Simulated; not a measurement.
Molecular dynamics of ZrO2

The input (input.yaml):

```yaml
crystal:
  lattice:
    - [5.254306, 0.0, 0.0]
    - [0.0, 5.254306, 0.0]
    - [0.0, 0.0, 5.254306]
  atoms:
    - { symbol: Zr, position: [0.03543802, 0.03180515, -0.05290035] }
    - { symbol: O, position: [0.3542288, 0.26777178, 0.35636268] }
    - { symbol: O, position: [0.58503335, 0.8109524, 0.79842693] }
    - { symbol: Zr, position: [0.51881536, 0.50588487, 0.01000162] }
    - { symbol: O, position: [0.74493699, 0.72704117, 0.31097401] }
    - { symbol: O, position: [0.30889738, 0.21707216, 0.82303541] }
    - { symbol: Zr, position: [0.44920154, -0.0581646, 0.48846644] }
    - { symbol: O, position: [0.79698171, 0.23216837, 0.69133275] }
    - { symbol: O, position: [0.27371374, 0.7269773, 0.19242019] }
    - { symbol: Zr, position: [0.00263585, 0.50447208, 0.54422029] }
    - { symbol: O, position: [0.06942175, 0.84586105, 0.63184755] }
    - { symbol: O, position: [0.8320584, 0.26339772, 0.25382657] }
basis:
  ecutwfc: 420.0
kpoints:
  mp_grid: { grid: [2, 2, 2] }
hamiltonian:
  xc: pbe
  dispersion: d3bj
  pseudopotentials: { kind: paw, paw: { folder: soft_1 } }
scf:
  occupations: { method: fermi_dirac, width: 0.3 }
  lower_state_search: "off"
md:
  timestep: 1
  n_steps: 300
  ensemble: nve
  temperature: 2100.0
  initial_velocities: maxwell_boltzmann
  seed: 709034
```

Launched with:

```bash
$ dft run input.yaml --threads 1 --pin off --max-ram 3072MiB --backend cpu --events-out ev --progress --plain --runs-dir out
```

It goes on from the last frame of an earlier run, with new velocities.

Output, in part (step lines):

```
md step     0: t =     0.00 fs  T =  2100.0 K  F+E_penalty+E_count = -21292.38389915 eV  E_kin = 2.985906 eV  conserved = -21289.39799317 eV  (9 SCF iters)
md step     1: t =     1.00 fs  T =  2005.7 K  F+E_penalty+E_count = -21292.24943938 eV  E_kin = 2.851832 eV  conserved = -21289.39760721 eV  (9 SCF iters)
md step     2: t =     2.00 fs  T =  1924.8 K  F+E_penalty+E_count = -21292.13407757 eV  E_kin = 2.736863 eV  conserved = -21289.39721470 eV  (9 SCF iters)
md step     3: t =     3.00 fs  T =  1862.0 K  F+E_penalty+E_count = -21292.04433592 eV  E_kin = 2.647504 eV  conserved = -21289.39683166 eV  (9 SCF iters)
md step     4: t =     4.00 fs  T =  1821.6 K  F+E_penalty+E_count = -21291.98649954 eV  E_kin = 2.590016 eV  conserved = -21289.39648378 eV  (9 SCF iters)
md step     5: t =     5.00 fs  T =  1807.5 K  F+E_penalty+E_count = -21291.96619820 eV  E_kin = 2.569994 eV  conserved = -21289.39620373 eV  (4 SCF iters)
md step     6: t =     6.00 fs  T =  1822.9 K  F+E_penalty+E_count = -21291.98789813 eV  E_kin = 2.591874 eV  conserved = -21289.39602456 eV  (4 SCF iters)
md step     7: t =     7.00 fs  T =  1869.7 K  F+E_penalty+E_count = -21292.05439247 eV  E_kin = 2.658420 eV  conserved = -21289.39597269 eV  (4 SCF iters)
[... lines left out ...]
```

The steps, from the saved trajectory:

| time (fs) | T (K) | potential energy less start (eV) | conserved less start (meV/atom) |
| --- | --- | --- | --- |
| 0 | 2100 | 0.000 | 0.00 |
| 10 | 2195 | -0.134 | 0.11 |
| 20 | 3806 | -2.429 | -0.36 |
| 30 | 2995 | -1.271 | 0.14 |
| 40 | 3636 | -2.187 | -0.29 |
| 50 | 3247 | -1.630 | 0.02 |
| 60 | 3323 | -1.743 | -0.27 |
| 70 | 3460 | -1.933 | 0.02 |
| 80 | 4546 | -3.482 | -0.33 |
| 90 | 3395 | -1.840 | 0.10 |
| 100 | 3342 | -1.767 | -0.11 |
| 110 | 3281 | -1.679 | -0.01 |
| 120 | 3721 | -2.309 | -0.33 |
| 130 | 2946 | -1.203 | 0.03 |
| 140 | 2793 | -0.988 | -0.18 |
| 150 | 3390 | -1.838 | -0.29 |
| 160 | 2801 | -0.995 | 0.06 |
| 170 | 2822 | -1.028 | -0.09 |
| 180 | 3299 | -1.706 | -0.17 |
| 190 | 3112 | -1.441 | -0.11 |
| 200 | 2840 | -1.053 | -0.07 |
| 210 | 3503 | -1.996 | -0.10 |
| 220 | 3800 | -2.420 | -0.25 |
| 230 | 3531 | -2.035 | 0.03 |
| 240 | 4464 | -3.366 | -0.35 |
| 250 | 3228 | -1.603 | 0.05 |
| 260 | 2853 | -1.071 | -0.05 |
| 270 | 2918 | -1.163 | 0.03 |
| 280 | 3671 | -2.235 | -0.08 |
| 290 | 4119 | -2.874 | -0.25 |
| 300 | 2727 | -0.890 | 0.10 |

The run went to its last step. The conserved energy stayed within 0.41 meV per atom of its start (net change 0.1 meV per atom), so the integration is sound. The kinetic energy rose, since the run started high on the potential surface and went downhill. A run of 0.3 ps of so small a system gives no equilibrium averages. Limits of this set-up: coarse k mesh.

Mean squared displacements from the first frame to the last, about the centre of mass: Zr 0.11 Å², O 3.69 Å².

Last frame:

```xyz
12
Lattice="5.2543 0.0000 0.0000 0.0000 5.2543 0.0000 0.0000 0.0000 5.2543" Properties=species:S:1:pos:R:3
Zr 0.077 0.164 0.214
O -1.238 1.617 1.678
O 4.674 4.307 3.892
Zr 2.765 2.698 -0.049
O 4.032 4.224 1.174
O 2.226 0.192 4.633
Zr 2.548 -0.166 2.406
O 4.630 1.650 3.854
O 1.359 4.066 1.347
Zr 0.157 2.654 2.607
O 2.320 3.104 3.528
O 1.346 1.306 1.346
```

Time of the run: 13 min on 1 thread of Arm Neoverse V2, with other jobs on the host, peak memory 0.42 GiB.
